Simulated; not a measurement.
# CHGaP (quartet): inputs that go wrong at a displaced geometry (v2)

2 inputs are run for CHGaP (quartet) as typed; the log has to tell whether the result can be used and what must change.

The runs use an electronic-structure code, Gaussian basis; the settings change from run to run.

31 further runs of the same task are left out: 2 for a known fault of the program, 16 that didn't finish, 13 set aside as unsound or not needed.

### Step 1. The geometry

The geometry is a PBE0/def2-TZVP stationary point (not a proven minimum) with its atoms shifted at random (size 0.100 Å). No spin-orbit coupling is included. The filled d shell of Ga may be among the frozen orbitals whatever the setting's name suggests; the logs give the count.

4 atoms, charge 0, spin multiplicity 4.

Atoms are counted from 1 here; the program's logs count them from 0.

Bond lengths: Ga1–C2 2.003 Å, C2–P3 1.859 Å, P3–H4 1.373 Å. Angles: Ga1–C2–P3 166.6°, C2–P3–H4 95.3°.

### Step 2. Try 1

in.yaml reads:

```yaml
crystal:
  periodic: [false, false, false]
  atoms:
    - {symbol: Ga, position_ang: [0.064568, -0.298148, 2.491624]}
    - {symbol: C, position_ang: [-0.100305, -0.176400, 0.498711]}
    - {symbol: P, position_ang: [-0.023685, -0.430507, -1.340861]}
    - {symbol: H, position_ang: [0.059422, 0.905055, -1.649474]}
basis:
  gaussian: {orbitals: STO-3G}
magnetization: {spin_polarized: false, initial_magnetization: 3}
hamiltonian: {xc: {name: PBE0}}
correlation: {method: bccd_t, electrons: valence, diis_vectors: 12}
accuracy: high
output: {forces: true}
```

Run with:

```sh
dft run in.yaml --threads 1 --pin off --events-out ev --progress --plain --max-ram 2393MiB
```

The log of the run:

```text
Functional definition: PBE0
  name "PBE0"
  cite "Adamo & Barone, J. Chem. Phys. 110, 6158 (1999) doi:10.1063/1.478522"
  cite "Perdew, Burke & Ernzerhof, Phys. Rev. Lett. 77, 3865 (1996) doi:10.1103/PhysRevLett.77.3865"
  parent pbe
  parameter a = 0.25
  parameter kappa = 0.804
  parameter beta = 0.06672455060314922
  exchange = (1 - a)*pbe_x(kappa = kappa, mu = beta*pi^2/3) + a*exact_x
  correlation = pbe_c(beta = beta)
501 factors; integrals over basis functions are off by at most 6.4e-9 eV
mean field evaluation 1: about -60900.1669 eV, gradient 3.0e2 eV
mean field evaluation 2: about -60900.2093 eV, gradient 3.0e2 eV
mean field evaluation 4: about -60523.8460 eV, gradient 1.6e2 eV
mean field evaluation 8: about -61917.2129 eV, gradient 6.9e1 eV
mean field evaluation 16: about -61971.6270 eV, gradient 1.9e-1 eV
mean field evaluation 32: about -61971.5768 eV, gradient 1.1e0 eV
mean field evaluation 64: about -61649.4648 eV, gradient 1.9e2 eV
mean field evaluation 96: about -61741.5442 eV, gradient 2.2e2 eV
mean field evaluation 128: about -61971.5917 eV, gradient 1.2e0 eV
mean field -61971.62961249 eV, -2277.4153823797 hartree, gradient 2.8e-8 eV, S^2 3.750000; 8 other end points of the search recorded, 0 dependent functions left out
unrestricted determinant -61926.40677648 eV, -2275.7534738094 hartree, S^2 4.5718
15 core orbitals not correlated: weight in the atoms' cores, before any rotation towards them, 0.999 or more for the frozen orbitals, at most 0.000 for the correlated occupied ones
reference -61924.33103411 eV, -2275.6771916845 hartree; 13, 10 occupied and 5, 8 virtual orbitals, 501 factors
second order -4.99292070 eV of doubles, -0.52505360 eV of singles
cycle   1  -5.53213893 eV  change    5.8e-3 eV  update   1.5e-1
cycle   2  -5.88245034 eV  change   -3.5e-1 eV  update   7.6e-2
cycle   3  -6.09394879 eV  change   -2.1e-1 eV  update   4.4e-2
cycle   4  -6.11816652 eV  change   -2.4e-2 eV  update   1.9e-2
cycle   5  -6.13246282 eV  change   -1.4e-2 eV  update   1.0e-2
cycle   6  -6.13852716 eV  change   -6.1e-3 eV  update   6.1e-3
cycle   7  -6.14550029 eV  change   -7.0e-3 eV  update   4.8e-3
cycle   8  -6.15345942 eV  change   -8.0e-3 eV  update   3.5e-3
cycle   9  -6.15672368 eV  change   -3.3e-3 eV  update   2.9e-3
cycle  10  -6.15859171 eV  change   -1.9e-3 eV  update   2.6e-3
cycle  11  -6.15992926 eV  change   -1.3e-3 eV  update   2.5e-3
cycle  12  -6.16202110 eV  change   -2.1e-3 eV  update   2.4e-3
cycle  13  -6.16220191 eV  change   -1.8e-4 eV  update   2.3e-3
cycle  14  -6.16411574 eV  change   -1.9e-3 eV  update   2.3e-3
cycle  15  -6.16898098 eV  change   -4.9e-3 eV  update   2.2e-3
cycle  16  -6.17211580 eV  change   -3.1e-3 eV  update   2.1e-3
cycle  17  -6.18218942 eV  change   -1.0e-2 eV  update   2.0e-3
cycle  18  -6.19032817 eV  change   -8.1e-3 eV  update   1.7e-3
cycle  19  -6.19247193 eV  change   -2.1e-3 eV  update   1.5e-3
cycle  20  -6.19649987 eV  change   -4.0e-3 eV  update   1.3e-3
cycle  21  -6.19885662 eV  change   -2.4e-3 eV  update   1.1e-3
cycle  22  -6.19942377 eV  change   -5.7e-4 eV  update   8.6e-4
cycle  23  -6.19992823 eV  change   -5.0e-4 eV  update   6.3e-4
cycle  24  -6.19973842 eV  change    1.9e-4 eV  update   4.8e-4
cycle  25  -6.19967169 eV  change    6.7e-5 eV  update   3.3e-4
cycle  26  -6.19964474 eV  change    2.7e-5 eV  update   2.3e-4
cycle  27  -6.19946155 eV  change    1.8e-4 eV  update   1.5e-4
cycle  28  -6.19946859 eV  change   -7.0e-6 eV  update   9.8e-5
cycle  29  -6.19940340 eV  change    6.5e-5 eV  update   8.0e-5
cycle  30  -6.19944292 eV  change   -4.0e-5 eV  update   6.9e-5
cycle  31  -6.19942597 eV  change    1.7e-5 eV  update   6.1e-5
cycle  32  -6.19945228 eV  change   -2.6e-5 eV  update   5.8e-5
cycle  33  -6.19945765 eV  change   -5.4e-6 eV  update   5.5e-5
cycle  34  -6.19945467 eV  change    3.0e-6 eV  update   5.4e-5
cycle  35  -6.19945770 eV  change   -3.0e-6 eV  update   5.2e-5
cycle  36  -6.19945802 eV  change   -3.2e-7 eV  update   5.1e-5
cycle  37  -6.19945255 eV  change    5.5e-6 eV  update   5.0e-5
cycle  38  -6.19944781 eV  change    4.7e-6 eV  update   4.9e-5
cycle  39  -6.19944377 eV  change    4.0e-6 eV  update   4.7e-5
cycle  40  -6.19944053 eV  change    3.2e-6 eV  update   4.5e-5
cycle  41  -6.19944154 eV  change   -1.0e-6 eV  update   4.2e-5
cycle  42  -6.19943810 eV  change    3.4e-6 eV  update   3.8e-5
cycle  43  -6.19943326 eV  change    4.8e-6 eV  update   3.2e-5
cycle  44  -6.19943598 eV  change   -2.7e-6 eV  update   2.9e-5
cycle  45  -6.19944003 eV  change   -4.1e-6 eV  update   2.7e-5
cycle  46  -6.19944153 eV  change   -1.5e-6 eV  update   2.6e-5
cycle  47  -6.19944138 eV  change    1.5e-7 eV  update   2.6e-5
cycle  48  -6.19944216 eV  change   -7.8e-7 eV  update   2.6e-5
cycle  49  -6.19944183 eV  change    3.2e-7 eV  update   2.5e-5
cycle  50  -6.19944173 eV  change    9.9e-8 eV  update   2.5e-5
cycle  51  -6.19944243 eV  change   -7.0e-7 eV  update   2.5e-5
cycle  52  -6.19944169 eV  change    7.4e-7 eV  update   2.5e-5
cycle  53  -6.19944064 eV  change    1.1e-6 eV  update   2.5e-5
cycle  54  -6.19944087 eV  change   -2.3e-7 eV  update   2.5e-5
cycle  55  -6.19944148 eV  change   -6.1e-7 eV  update   2.5e-5
cycle  56  -6.19944138 eV  change    1.0e-7 eV  update   2.5e-5
cycle  57  -6.19944129 eV  change    8.6e-8 eV  update   2.5e-5
cycle  58  -6.19943938 eV  change    1.9e-6 eV  update   2.4e-5
cycle  59  -6.19943727 eV  change    2.1e-6 eV  update   2.4e-5
cycle  60  -6.19943675 eV  change    5.2e-7 eV  update   2.4e-5
cycle  61  -6.19943742 eV  change   -6.7e-7 eV  update   2.4e-5
cycle  62  -6.19943774 eV  change   -3.3e-7 eV  update   2.4e-5
cycle  63  -6.19943828 eV  change   -5.4e-7 eV  update   2.4e-5
cycle  64  -6.19943887 eV  change   -5.8e-7 eV  update   2.4e-5
cycle  65  -6.19943918 eV  change   -3.1e-7 eV  update   2.4e-5
cycle  66  -6.19943977 eV  change   -5.9e-7 eV  update   2.4e-5
cycle  67  -6.19944079 eV  change   -1.0e-6 eV  update   2.4e-5
cycle  68  -6.19944159 eV  change   -8.0e-7 eV  update   2.4e-5
cycle  69  -6.19944235 eV  change   -7.7e-7 eV  update   2.4e-5
cycle  70  -6.19944453 eV  change   -2.2e-6 eV  update   2.4e-5
cycle  71  -6.19944627 eV  change   -1.7e-6 eV  update   2.4e-5
cycle  72  -6.19944884 eV  change   -2.6e-6 eV  update   2.4e-5
cycle  73  -6.19945098 eV  change   -2.1e-6 eV  update   2.4e-5
cycle  74  -6.19945174 eV  change   -7.6e-7 eV  update   2.4e-5
cycle  75  -6.19945181 eV  change   -6.2e-8 eV  update   2.4e-5
cycle  76  -6.19945188 eV  change   -7.5e-8 eV  update   2.4e-5
cycle  77  -6.19945203 eV  change   -1.5e-7 eV  update   2.4e-5
cycle  78  -6.19945224 eV  change   -2.1e-7 eV  update   2.4e-5
cycle  79  -6.19945260 eV  change   -3.6e-7 eV  update   2.4e-5
cycle  80  -6.19945289 eV  change   -2.9e-7 eV  update   2.4e-5
cycle  81  -6.19945323 eV  change   -3.4e-7 eV  update   2.4e-5
cycle  82  -6.19945390 eV  change   -6.7e-7 eV  update   2.4e-5
cycle  83  -6.19945502 eV  change   -1.1e-6 eV  update   2.4e-5
cycle  84  -6.19945627 eV  change   -1.3e-6 eV  update   2.4e-5
cycle  85  -6.19945701 eV  change   -7.4e-7 eV  update   2.4e-5
cycle  86  -6.19945750 eV  change   -5.0e-7 eV  update   2.4e-5
cycle  87  -6.19945785 eV  change   -3.5e-7 eV  update   2.4e-5
cycle  88  -6.19945813 eV  change   -2.8e-7 eV  update   2.4e-5
cycle  89  -6.19945823 eV  change   -1.0e-7 eV  update   2.4e-5
cycle  90  -6.19945815 eV  change    8.4e-8 eV  update   2.4e-5
cycle  91  -6.19945806 eV  change    9.3e-8 eV  update   2.4e-5
cycle  92  -6.19945757 eV  change    4.8e-7 eV  update   2.4e-5
cycle  93  -6.19945690 eV  change    6.8e-7 eV  update   2.4e-5
cycle  94  -6.19945592 eV  change    9.8e-7 eV  update   2.4e-5
cycle  95  -6.19945466 eV  change    1.3e-6 eV  update   2.4e-5
cycle  96  -6.19945339 eV  change    1.3e-6 eV  update   2.4e-5
cycle  97  -6.19945203 eV  change    1.4e-6 eV  update   2.4e-5
cycle  98  -6.19945138 eV  change    6.6e-7 eV  update   2.4e-5
cycle  99  -6.19945086 eV  change    5.1e-7 eV  update   2.4e-5
cycle 100  -6.19945047 eV  change    3.9e-7 eV  update   2.4e-5
cycle 101  -6.19944968 eV  change    7.9e-7 eV  update   2.4e-5
cycle 102  -6.19944809 eV  change    1.6e-6 eV  update   2.4e-5
cycle 103  -6.19944435 eV  change    3.7e-6 eV  update   2.4e-5
cycle 104  -6.19944043 eV  change    3.9e-6 eV  update   2.4e-5
cycle 105  -6.19943629 eV  change    4.1e-6 eV  update   2.4e-5
cycle 106  -6.19943229 eV  change    4.0e-6 eV  update   2.4e-5
cycle 107  -6.19942762 eV  change    4.7e-6 eV  update   2.4e-5
cycle 108  -6.19942372 eV  change    3.9e-6 eV  update   2.4e-5
cycle 109  -6.19942132 eV  change    2.4e-6 eV  update   2.4e-5
cycle 110  -6.19941901 eV  change    2.3e-6 eV  update   2.4e-5
cycle 111  -6.19941757 eV  change    1.4e-6 eV  update   2.4e-5
cycle 112  -6.19941658 eV  change    9.8e-7 eV  update   2.4e-5
cycle 113  -6.19941567 eV  change    9.2e-7 eV  update   2.4e-5
cycle 114  -6.19941517 eV  change    5.0e-7 eV  update   2.4e-5
cycle 115  -6.19941471 eV  change    4.6e-7 eV  update   2.4e-5
cycle 116  -6.19941432 eV  change    3.9e-7 eV  update   2.4e-5
cycle 117  -6.19941294 eV  change    1.4e-6 eV  update   2.4e-5
cycle 118  -6.19940951 eV  change    3.4e-6 eV  update   2.4e-5
cycle 119  -6.19940444 eV  change    5.1e-6 eV  update   2.4e-5
cycle 120  -6.19939955 eV  change    4.9e-6 eV  update   2.4e-5
cycle 121  -6.19939465 eV  change    4.9e-6 eV  update   2.4e-5
cycle 122  -6.19938903 eV  change    5.6e-6 eV  update   2.4e-5
cycle 123  -6.19938374 eV  change    5.3e-6 eV  update   2.4e-5
cycle 124  -6.19937915 eV  change    4.6e-6 eV  update   2.4e-5
cycle 125  -6.19937055 eV  change    8.6e-6 eV  update   2.4e-5
cycle 126  -6.19936038 eV  change    1.0e-5 eV  update   2.4e-5
cycle 127  -6.19934525 eV  change    1.5e-5 eV  update   2.4e-5
cycle 128  -6.19933417 eV  change    1.1e-5 eV  update   2.4e-5
cycle 129  -6.19932261 eV  change    1.2e-5 eV  update   2.3e-5
cycle 130  -6.19931232 eV  change    1.0e-5 eV  update   2.3e-5
cycle 131  -6.19930225 eV  change    1.0e-5 eV  update   2.3e-5
cycle 132  -6.19929474 eV  change    7.5e-6 eV  update   2.3e-5
cycle 133  -6.19928707 eV  change    7.7e-6 eV  update   2.3e-5
cycle 134  -6.19928101 eV  change    6.1e-6 eV  update   2.3e-5
cycle 135  -6.19927381 eV  change    7.2e-6 eV  update   2.3e-5
cycle 136  -6.19926975 eV  change    4.1e-6 eV  update   2.3e-5
cycle 137  -6.19926598 eV  change    3.8e-6 eV  update   2.3e-5
cycle 138  -6.19926023 eV  change    5.7e-6 eV  update   2.3e-5
cycle 139  -6.19925487 eV  change    5.4e-6 eV  update   2.3e-5
cycle 140  -6.19924634 eV  change    8.5e-6 eV  update   2.4e-5
cycle 141  -6.19924063 eV  change    5.7e-6 eV  update   2.3e-5
cycle 142  -6.19923160 eV  change    9.0e-6 eV  update   2.3e-5
cycle 143  -6.19922434 eV  change    7.3e-6 eV  update   2.3e-5
cycle 144  -6.19921822 eV  change    6.1e-6 eV  update   2.3e-5
cycle 145  -6.19921557 eV  change    2.6e-6 eV  update   2.3e-5
cycle 146  -6.19921219 eV  change    3.4e-6 eV  update   2.2e-5
cycle 147  -6.19921108 eV  change    1.1e-6 eV  update   2.2e-5
cycle 148  -6.19920762 eV  change    3.5e-6 eV  update   2.2e-5
cycle 149  -6.19920212 eV  change    5.5e-6 eV  update   2.2e-5
cycle 150  -6.19919458 eV  change    7.5e-6 eV  update   2.2e-5
cycle 151  -6.19918574 eV  change    8.8e-6 eV  update   2.2e-5
cycle 152  -6.19917412 eV  change    1.2e-5 eV  update   2.2e-5
cycle 153  -6.19915507 eV  change    1.9e-5 eV  update   2.2e-5
cycle 154  -6.19912090 eV  change    3.4e-5 eV  update   2.3e-5
cycle 155  -6.19909911 eV  change    2.2e-5 eV  update   2.2e-5
cycle 156  -6.19906979 eV  change    2.9e-5 eV  update   2.2e-5
cycle 157  -6.19905143 eV  change    1.8e-5 eV  update   2.7e-5
cycle 158  -6.19901715 eV  change    3.4e-5 eV  update   2.2e-5
cycle 159  -6.19900651 eV  change    1.1e-5 eV  update   2.4e-5
cycle 160  -6.19898043 eV  change    2.6e-5 eV  update   3.2e-5
cycle 161  -6.19896630 eV  change    1.4e-5 eV  update   2.4e-5
cycle 162  -6.19893819 eV  change    2.8e-5 eV  update   2.7e-5
cycle 163  -6.19893166 eV  change    6.5e-6 eV  update   2.3e-5
cycle 164  -6.19892613 eV  change    5.5e-6 eV  update   2.9e-5
cycle 165  -6.19891022 eV  change    1.6e-5 eV  update   2.8e-5
cycle 166  -6.19889014 eV  change    2.0e-5 eV  update   2.3e-5
cycle 167  -6.19888659 eV  change    3.5e-6 eV  update   2.5e-5
cycle 168  -6.19887109 eV  change    1.6e-5 eV  update   2.9e-5
cycle 169  -6.19889400 eV  change   -2.3e-5 eV  update   2.3e-5
cycle 170  -6.19887172 eV  change    2.2e-5 eV  update   5.0e-5
cycle 171  -6.19882450 eV  change    4.7e-5 eV  update   4.6e-5
cycle 172  -6.19884117 eV  change   -1.7e-5 eV  update   1.9e-5
cycle 173  -6.19882454 eV  change    1.7e-5 eV  update   3.1e-5
cycle 174  -6.19881121 eV  change    1.3e-5 eV  update   2.3e-5
cycle 175  -6.19880652 eV  change    4.7e-6 eV  update   1.9e-5
cycle 176  -6.19880829 eV  change   -1.8e-6 eV  update   1.8e-5
cycle 177  -6.19880918 eV  change   -9.0e-7 eV  update   1.8e-5
cycle 178  -6.19880408 eV  change    5.1e-6 eV  update   1.8e-5
cycle 179  -6.19879949 eV  change    4.6e-6 eV  update   1.8e-5
cycle 180  -6.19879826 eV  change    1.2e-6 eV  update   1.8e-5
cycle 181  -6.19879239 eV  change    5.9e-6 eV  update   1.8e-5
cycle 182  -6.19878794 eV  change    4.5e-6 eV  update   1.8e-5
cycle 183  -6.19877573 eV  change    1.2e-5 eV  update   1.7e-5
cycle 184  -6.19875044 eV  change    2.5e-5 eV  update   1.7e-5
cycle 185  -6.19872215 eV  change    2.8e-5 eV  update   1.8e-5
cycle 186  -6.19868493 eV  change    3.7e-5 eV  update   1.6e-5
cycle 187  -6.19865817 eV  change    2.7e-5 eV  update   2.0e-5
cycle 188  -6.19864377 eV  change    1.4e-5 eV  update   1.5e-5
cycle 189  -6.19860417 eV  change    4.0e-5 eV  update   2.0e-5
cycle 190  -6.19859334 eV  change    1.1e-5 eV  update   1.4e-5
cycle 191  -6.19856987 eV  change    2.3e-5 eV  update   2.0e-5
cycle 192  -6.19854767 eV  change    2.2e-5 eV  update   1.6e-5
cycle 193  -6.19853101 eV  change    1.7e-5 eV  update   1.6e-5
cycle 194  -6.19852830 eV  change    2.7e-6 eV  update   1.3e-5
cycle 195  -6.19851713 eV  change    1.1e-5 eV  update   1.6e-5
cycle 196  -6.19851008 eV  change    7.0e-6 eV  update   1.4e-5
cycle 197  -6.19850442 eV  change    5.7e-6 eV  update   1.5e-5
cycle 198  -6.19849503 eV  change    9.4e-6 eV  update   1.5e-5
cycle 199  -6.19848083 eV  change    1.4e-5 eV  update   1.3e-5
cycle 200  -6.19847152 eV  change    9.3e-6 eV  update   1.2e-5
cycle 201  -6.19846620 eV  change    5.3e-6 eV  update   1.2e-5
cycle 202  -6.19846412 eV  change    2.1e-6 eV  update   1.2e-5
cycle 203  -6.19846926 eV  change   -5.1e-6 eV  update   1.2e-5
cycle 204  -6.19847237 eV  change   -3.1e-6 eV  update   1.2e-5
cycle 205  -6.19846630 eV  change    6.1e-6 eV  update   1.2e-5
cycle 206  -6.19846397 eV  change    2.3e-6 eV  update   1.1e-5
cycle 207  -6.19845808 eV  change    5.9e-6 eV  update   1.1e-5
cycle 208  -6.19845417 eV  change    3.9e-6 eV  update   1.1e-5
cycle 209  -6.19844622 eV  change    8.0e-6 eV  update   1.1e-5
cycle 210  -6.19843650 eV  change    9.7e-6 eV  update   1.1e-5
cycle 211  -6.19842826 eV  change    8.2e-6 eV  update   1.1e-5
cycle 212  -6.19842024 eV  change    8.0e-6 eV  update   1.1e-5
cycle 213  -6.19840598 eV  change    1.4e-5 eV  update   1.1e-5
cycle 214  -6.19839475 eV  change    1.1e-5 eV  update   1.1e-5
cycle 215  -6.19838101 eV  change    1.4e-5 eV  update   1.1e-5
cycle 216  -6.19836686 eV  change    1.4e-5 eV  update   1.1e-5
cycle 217  -6.19834878 eV  change    1.8e-5 eV  update   1.0e-5
cycle 218  -6.19833392 eV  change    1.5e-5 eV  update   1.0e-5
cycle 219  -6.19831290 eV  change    2.1e-5 eV  update   1.0e-5
cycle 220  -6.19829137 eV  change    2.2e-5 eV  update   1.0e-5
cycle 221  -6.19827806 eV  change    1.3e-5 eV  update   1.0e-5
cycle 222  -6.19825619 eV  change    2.2e-5 eV  update   9.6e-6
cycle 223  -6.19822451 eV  change    3.2e-5 eV  update   9.2e-6
cycle 224  -6.19821743 eV  change    7.1e-6 eV  update   1.0e-5
cycle 225  -6.19819638 eV  change    2.1e-5 eV  update   8.3e-6
cycle 226  -6.19818538 eV  change    1.1e-5 eV  update   7.9e-6
cycle 227  -6.19816169 eV  change    2.4e-5 eV  update   8.6e-6
cycle 228  -6.19814174 eV  change    2.0e-5 eV  update   6.7e-6
cycle 229  -6.19813171 eV  change    1.0e-5 eV  update   6.1e-6
cycle 230  -6.19812405 eV  change    7.7e-6 eV  update   5.6e-6
cycle 231  -6.19812643 eV  change   -2.4e-6 eV  update   5.7e-6
cycle 232  -6.19812165 eV  change    4.8e-6 eV  update   5.6e-6
cycle 233  -6.19812387 eV  change   -2.2e-6 eV  update   5.3e-6
cycle 234  -6.19812262 eV  change    1.2e-6 eV  update   5.5e-6
cycle 235  -6.19811726 eV  change    5.4e-6 eV  update   5.8e-6
cycle 236  -6.19811701 eV  change    2.6e-7 eV  update   5.1e-6
cycle 237  -6.19811539 eV  change    1.6e-6 eV  update   4.9e-6
cycle 238  -6.19811537 eV  change    2.1e-8 eV  update   4.9e-6
cycle 239  -6.19811489 eV  change    4.8e-7 eV  update   4.7e-6
cycle 240  -6.19811360 eV  change    1.3e-6 eV  update   4.5e-6
cycle 241  -6.19811011 eV  change    3.5e-6 eV  update   4.3e-6
cycle 242  -6.19810527 eV  change    4.8e-6 eV  update   4.0e-6
cycle 243  -6.19810207 eV  change    3.2e-6 eV  update   3.7e-6
cycle 244  -6.19809833 eV  change    3.7e-6 eV  update   3.5e-6
cycle 245  -6.19809330 eV  change    5.0e-6 eV  update   3.4e-6
cycle 246  -6.19808834 eV  change    5.0e-6 eV  update   3.2e-6
cycle 247  -6.19808284 eV  change    5.5e-6 eV  update   3.0e-6
cycle 248  -6.19807813 eV  change    4.7e-6 eV  update   2.9e-6
cycle 249  -6.19806825 eV  change    9.9e-6 eV  update   2.7e-6
cycle 250  -6.19806271 eV  change    5.5e-6 eV  update   2.6e-6
cycle 251  -6.19805819 eV  change    4.5e-6 eV  update   2.4e-6
cycle 252  -6.19805133 eV  change    6.9e-6 eV  update   2.3e-6
cycle 253  -6.19804871 eV  change    2.6e-6 eV  update   2.2e-6
cycle 254  -6.19804725 eV  change    1.5e-6 eV  update   2.1e-6
cycle 255  -6.19804621 eV  change    1.0e-6 eV  update   2.1e-6
cycle 256  -6.19804504 eV  change    1.2e-6 eV  update   2.1e-6
cycle 257  -6.19804468 eV  change    3.6e-7 eV  update   2.0e-6
cycle 258  -6.19804422 eV  change    4.6e-7 eV  update   2.0e-6
cycle 259  -6.19804382 eV  change    4.1e-7 eV  update   2.0e-6
cycle 260  -6.19804349 eV  change    3.3e-7 eV  update   2.0e-6
cycle 261  -6.19804270 eV  change    7.9e-7 eV  update   2.0e-6
cycle 262  -6.19804174 eV  change    9.6e-7 eV  update   2.0e-6
cycle 263  -6.19804035 eV  change    1.4e-6 eV  update   2.0e-6
cycle 264  -6.19803867 eV  change    1.7e-6 eV  update   1.9e-6
cycle 265  -6.19803773 eV  change    9.4e-7 eV  update   1.9e-6
cycle 266  -6.19803575 eV  change    2.0e-6 eV  update   1.8e-6
cycle 267  -6.19803357 eV  change    2.2e-6 eV  update   1.7e-6
cycle 268  -6.19803143 eV  change    2.1e-6 eV  update   1.7e-6
cycle 269  -6.19802797 eV  change    3.5e-6 eV  update   1.6e-6
cycle 270  -6.19802269 eV  change    5.3e-6 eV  update   1.5e-6
cycle 271  -6.19801846 eV  change    4.2e-6 eV  update   1.4e-6
cycle 272  -6.19801413 eV  change    4.3e-6 eV  update   1.3e-6
cycle 273  -6.19801117 eV  change    3.0e-6 eV  update   1.2e-6
cycle 274  -6.19800692 eV  change    4.2e-6 eV  update   1.2e-6
cycle 275  -6.19800431 eV  change    2.6e-6 eV  update   1.1e-6
cycle 276  -6.19800298 eV  change    1.3e-6 eV  update   1.1e-6
cycle 277  -6.19800000 eV  change    3.0e-6 eV  update   1.1e-6
cycle 278  -6.19799886 eV  change    1.1e-6 eV  update   1.1e-6
cycle 279  -6.19799766 eV  change    1.2e-6 eV  update   1.0e-6
cycle 280  -6.19799663 eV  change    1.0e-6 eV  update   1.0e-6
cycle 281  -6.19799593 eV  change    7.0e-7 eV  update   9.9e-7
cycle 282  -6.19799541 eV  change    5.2e-7 eV  update   9.9e-7
cycle 283  -6.19799504 eV  change    3.7e-7 eV  update   9.8e-7
cycle 284  -6.19799441 eV  change    6.2e-7 eV  update   9.7e-7
cycle 285  -6.19799350 eV  change    9.1e-7 eV  update   9.6e-7
cycle 286  -6.19799196 eV  change    1.5e-6 eV  update   9.5e-7
cycle 287  -6.19798997 eV  change    2.0e-6 eV  update   9.2e-7
cycle 288  -6.19798714 eV  change    2.8e-6 eV  update   8.8e-7
cycle 289  -6.19798317 eV  change    4.0e-6 eV  update   8.3e-7
cycle 290  -6.19797896 eV  change    4.2e-6 eV  update   7.4e-7
cycle 291  -6.19797548 eV  change    3.5e-6 eV  update   6.2e-7
cycle 292  -6.19797373 eV  change    1.7e-6 eV  update   5.0e-7
cycle 293  -6.19797253 eV  change    1.2e-6 eV  update   4.5e-7
cycle 294  -6.19797179 eV  change    7.4e-7 eV  update   3.5e-7
cycle 295  -6.19797100 eV  change    7.9e-7 eV  update   3.0e-7
cycle 296  -6.19797026 eV  change    7.4e-7 eV  update   2.4e-7
cycle 297  -6.19796971 eV  change    5.5e-7 eV  update   2.2e-7
cycle 298  -6.19796939 eV  change    3.1e-7 eV  update   2.0e-7
cycle 299  -6.19796905 eV  change    3.4e-7 eV  update   1.9e-7
Error: not converged in 300 cycles: update norm 1.790e-7, energy change 2.311e-7 eV, smallest ratio of the change in the update to the step in singles and doubles: 5.0e-5
```


**Diagnosis.** The run did not converge. It says: «not converged in 300 cycles: update norm 1.790e-7, energy change 2.311e-7 eV, smallest ratio of the change in the update to the step in singles and doubles: 5.0e-5». Cure: another start or a higher limit.

[end of part 1 of 2]

Timing: of two timed runs behind this (inputs of 4 atoms; both unconverged or failed), the shorter lasted 34 s of wall time and the longer 99 s, on one thread of Arm Neoverse V1. The hosts were shared, so the times are rough. The program was a development build.
